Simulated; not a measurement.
# C2H5BOSi: reading failed and doubtful runs

3 inputs were typed for C2H5BOSi. Each is run as it stands; the log then has to tell whether the result can be used.

Method: the settings change from run to run; program: unnamed code, Gaussian basis.

## (1) The relaxed structure

An earlier PBE0-D4 in a triple-zeta def2 set relaxation fixed the geometry.

SMILES `BO[SiH2]C#C`, 10 atoms, charge 0, spin multiplicity 1.

Atoms are counted from 1 here; the program's logs count them from 0.

Bond lengths: B1–O2 1.348 Å, B1–H6 1.204 Å, B1–H7 1.198 Å, O2–Si3 1.653 Å, Si3–C4 1.819 Å, Si3–H8 1.478 Å, Si3–H9 1.482 Å, C4–C5 1.206 Å, C5–H10 1.066 Å. Angles: O2–B1–H6 120.0°, O2–B1–H7 118.0°, H6–B1–H7 122.0°, B1–O2–Si3 131.6°, O2–Si3–C4 108.9°, O2–Si3–H8 107.7°, O2–Si3–H9 110.1°, C4–Si3–H8 109.4°, C4–Si3–H9 109.4°, H8–Si3–H9 111.3°, Si3–C4–C5 178.8°, C4–C5–H10 179.8°.

## (2) Attempt 1

The input, in.yaml:

```yaml
crystal:
  periodic: [false, false, false]
  atoms:
    - {symbol: B, position_ang: [0.660855, 0.916661, 1.906802]}
    - {symbol: O, position_ang: [-0.238322, 0.206057, 1.197032]}
    - {symbol: Si, position_ang: [-0.758221, 0.343239, -0.366433]}
    - {symbol: C, position_ang: [-0.123821, -1.067132, -1.323779]}
    - {symbol: C, position_ang: [0.288667, -1.990635, -1.980213]}
    - {symbol: H, position_ang: [1.226113, 1.850181, 1.398936]}
    - {symbol: H, position_ang: [0.866975, 0.590496, 3.041027]}
    - {symbol: H, position_ang: [-2.235805, 0.303376, -0.353024]}
    - {symbol: H, position_ang: [-0.258009, 1.605725, -0.960011]}
    - {symbol: H, position_ang: [0.654666, -2.809167, -2.557338]}
basis:
  gaussian: {orbitals: cc-pVTZ-rifit, point_charges: [{charge: 2.00, position_ang: [4.824, 0.440, 0.093]}]}
magnetization: {spin_polarized: true, initial_magnetization: 0}
hamiltonian: {xc: {name: B2GP-PLYP}}
output: {forces: true}
```

Started as:

```
> dft run in.yaml --threads 2 --pin off --events-out ev --progress --plain --max-ram 4352MiB
```

Log:

```text
Functional definition: B2GP-PLYP
  name "B2GP-PLYP"
  cite "Karton, Tarnopolsky, Lamère, Schatz & Martin, J. Phys. Chem. A 112, 12868 (2008) doi:10.1021/jp801805p"
  cite "Becke, Phys. Rev. A 38, 3098 (1988) doi:10.1103/PhysRevA.38.3098"
  cite "Lee, Yang & Parr, Phys. Rev. B 37, 785 (1988) doi:10.1103/PhysRevB.37.785"
  parameter a = 0.65
  parameter c = 0.36
  exchange = (1 - a)*b88_x + a*exact_x
  correlation = (1 - c)*lyp_c + c*(mp2_os + mp2_ss)
Error: with its integrals the run needs 6.89 GiB of memory, and 4.25 GiB are given
refused for memory
```

It took 0.55 s on 2 threads of Intel Xeon Platinum 8488C, shared host.

**Diagnosis.** Refused before any calculation. The set cc-pVTZ-rifit is made for fitting, not for orbitals. The message speaks of memory, but more memory would only let a meaningless calculation run. Fix: name an orbital basis such as cc-pVTZ, and keep the fitting set for the fitting key, and remove the point charge.

## (3) Attempt 2

The input, in.yaml:

```yaml
crystal:
  periodic: [false, false, false]
  atoms:
    - {symbol: B, position_ang: [0.642033, 0.983212, 1.914068]}
    - {symbol: O, position_ang: [-0.247694, 0.180067, 1.246850]}
    - {symbol: Si, position_ang: [-0.755203, 0.359519, -0.330497]}
    - {symbol: C, position_ang: [-0.108470, -1.059093, -1.258681]}
    - {symbol: C, position_ang: [0.269417, -2.001249, -2.005459]}
    - {symbol: H, position_ang: [1.178997, 1.851546, 1.408129]}
    - {symbol: H, position_ang: [0.859442, 0.613848, 3.044758]}
    - {symbol: H, position_ang: [-2.247406, 0.325890, -0.357249]}
    - {symbol: H, position_ang: [-0.274481, 1.559155, -0.945235]}
    - {symbol: H, position_ang: [0.659511, -2.826946, -2.560357]}
basis:
  gaussian: {orbitals: pcseg-2, nuclear_model: gaussian}
total_charge: 1
magnetization: {spin_polarized: true, initial_magnetization: 1}
hamiltonian: {xc: {name: HF}, dispersion: rvv10}
```

The command is unchanged.

Log:

```text
Error: inconsistent input (hamiltonian.dispersion, hamiltonian.xc): `dispersion: rvv10` has no transferable b for PBE exchange — Sabatini et al. (2013) fitted b=6.3 to rPW86, and the PBE refits of Peng & Perdew (2017) are task-dependent (b=6.6 S22 / b=10.0 layered). Use `xc: {exchange: rpw86, correlation: pbe}` for the original rVV10 or `xc: r2scan` for the r²SCAN+rVV10 pairing
```

Run time: 0.05 s. Hardware: 2 threads of Intel Xeon Platinum 8488C, shared host.

What is wrong: Refused before any calculation. The dispersion term doesn't go with the functional. It also asks for charge 1 and multiplicity 2, another species or state than the molecule above. Its coordinates are also moved off the relaxed structure. Cure: leave the dispersion key out, or pick one that has parameters for this functional, and set charge and spin to those of the species named.

## (4) Attempt 3

The input, in.yaml:

```yaml
crystal:
  periodic: [true, true, true]
  atoms:
    - {symbol: B, position_ang: [0.660855, 0.916661, 1.906802]}
    - {symbol: O, position_ang: [-0.238322, 0.206057, 1.197032]}
    - {symbol: Si, position_ang: [-0.758221, 0.343239, -0.366433]}
    - {symbol: C, position_ang: [-0.123821, -1.067132, -1.323779]}
    - {symbol: C, position_ang: [0.288667, -1.990635, -1.980213]}
    - {symbol: H, position_ang: [1.226113, 1.850181, 1.398936]}
    - {symbol: H, position_ang: [0.866975, 0.590496, 3.041027]}
    - {symbol: H, position_ang: [-2.235805, 0.303376, -0.353024]}
    - {symbol: H, position_ang: [-0.258009, 1.605725, -0.960011]}
    - {symbol: H, position_ang: [0.654666, -2.809167, -2.557338]}
basis:
  gaussian: {orbitals: pcseg-2}
total_charge: 1
magnetization: {spin_polarized: true, initial_magnetization: 1}
hamiltonian: {xc: {name: HF}}
```

Same command.

Log:

```text
Error: YAML parse error: error: line 2 column 3: crystal: missing field `lattice` (a structure is typed as `lattice` and `atoms`, a molecule's as `atoms` in Å alone, or read from a run's directory, `checkpoint`)
 --> <input>:2:3
  |
1 | crystal:
2 |   periodic: [true, true, true]
  |   ^ crystal: missing field `lattice` (a structure is typed as `lattice` and `atoms`, a molecule's as `atoms` in Å alone, or read from a run's directory, `checkpoint`)
3 |   atoms:
4 |     - {symbol: B, position_ang: [0.660855, 0.916661, 1.906802]}
  |
```

It took 0.05 s on 2 threads of Intel Xeon Platinum 8488C, shared host.

Diagnosis: The program refused the input. The molecule is marked periodic without a cell. It also asks for charge 1 and multiplicity 2, another species or state than the molecule above. To mend it, set periodic to false, or give a lattice, and set charge and spin to those of the species named.

## (5) How the tries ended

| attempt | level | ended | cause | time |
| --- | --- | --- | --- | --- |
| 1 | B2GP-PLYP/cc-pVTZ-rifit | refused | the set cc-pVTZ-rifit is made for fitting, not for orbitals | 0.55 s |
| 2 | HF/pcseg-2 | refused | the dispersion term doesn't go with the functional | 0.05 s |
| 3 | HF/pcseg-2 | refused | the molecule is marked periodic without a cell | 0.05 s |

3 refused. A refusal costs next to no computing time.
